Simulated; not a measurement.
**BaTiO3 (Pm-3m): comparison of functionals at one structure, by script**

How far apart do the functionals lie for BaTiO3 (Pm-3m) at one structure? Wanted for BaTiO3 (Pm-3m): a comparison of functionals at one structure.

Program: an electronic-structure code through its Python package. The levels of theory stand in the script. These are calculated values, not measurements.

**1. Starting point**

Symmetry: Pm-3m, No. 221, cubic system. The conventional cell has a = 4.006 Å, b = 4.006 Å, c = 4.006 Å, α = 90.00°, β = 90.00°, γ = 90.00°. Ba (site symmetry m-3m) is surrounded by 12 O at 2.83 Å. Ti (site symmetry m-3m) has 6 O at 2.00 Å as nearest neighbours. O (site symmetry 4/mmm) has 2 Ti at 2.00 Å and 4 Ba at 2.83 Å as nearest neighbours.

The script holds or builds the structure itself.

**2. Script**

File xc.py:

```python
"""One structure of BaTiO3 under several functionals."""

import warnings

import dft as az
import numpy as np
import pandas as pd

warnings.simplefilter("ignore", az.DeckWarning)

vectors = np.array([
    [4.006, 0.0, 0.0],
    [0.0, 4.006, 0.0],
    [0.0, 0.0, 4.006],
])
system = (
    az.Lattice.of(vectors)
    .atom("Ba", [0.5, 0.5, 0.5])
    .atom("Ti", [0.0, 0.0, 0.0])
    .atom("O", [0.5, 0.0, 0.0])
    .atom("O", [0.0, 0.5, 0.0])
    .atom("O", [0.0, 0.0, 0.5])
)

setup = (
    system.calculation()
    .occupations(az.OccupationsMethod.FIXED)
    .kpoints(6, 6, 6)
    .stress()
)

rows = []
for value in ["pbe", "pbesol", "blyp", "revpbe"]:
    report = setup.functional(value).run(threads=1).report
    rows.append((value, report["free_energy_ev"] / len(report["lattice"]["sites"]), report["n_iterations"], sum(report["stress_gpa"][i][i] for i in range(3)) / 3, report["n_kpoints"]))

table = pd.DataFrame(rows, columns=["functional", "F/atom (eV)", "iterations", "P (GPa)", "k-points"])
print(table.round(5).to_string(index=False))
```

**3. The run**

On the command line:

```console
$ python xc.py
```

The log of the run:

```text
functional  F/atom (eV)  iterations  P (GPa)  k-points
       pbe  -2031.91244           6  1.65265        20
    pbesol  -2005.48732           7 -4.60912        20
      blyp  -2038.14435           7  7.21129        20
    revpbe  -2034.61401           6  4.76754        20
```

It took 9.3 s on 1 thread of Arm Neoverse V1, shared host; peak memory 0.46 GiB.

**4. Run by run**

From the records of these 4 runs:

```csv
run,functional,energy (eV/atom),pressure (GPa),gap on the mesh (eV),SCF cycles,CPU time (s)
1,pbe,-2031.9124,1.65,1.81,6,1.9
2,pbesol,-2005.4873,-4.61,1.76,7,2.1
3,blyp,-2038.1444,7.21,1.83,7,2.1
4,revpbe,-2034.6140,4.77,1.83,6,1.9
```

Totals hang on method, basis and potentials, so only like runs compare.

**5. What came out**

```
             quantity                            value
        runs compared                                4
pressure at this cell  -4.6 (pbesol) to 7.2 GPa (blyp)
      gap on the mesh  1.76 (pbesol) to 1.83 eV (blyp)
```

What this shows: From lowest to highest: PBEsol (-4.6 GPa), PBE (1.7 GPa), revPBE (4.8 GPa) and BLYP (7.2 GPa). At a fixed cell a lower pressure usually means a smaller equilibrium volume, so PBEsol prefers the smallest cell and BLYP the largest. Gaps by band count in the reports: PBE 1.81 eV, PBEsol 1.76 eV, BLYP 1.83 eV and revPBE 1.83 eV. Reading the output:
- No spin polarisation was allowed.
- Pressure is positive in compression.
- Total energies of different functionals can't be compared; pressures, moments and gaps at this one structure can.
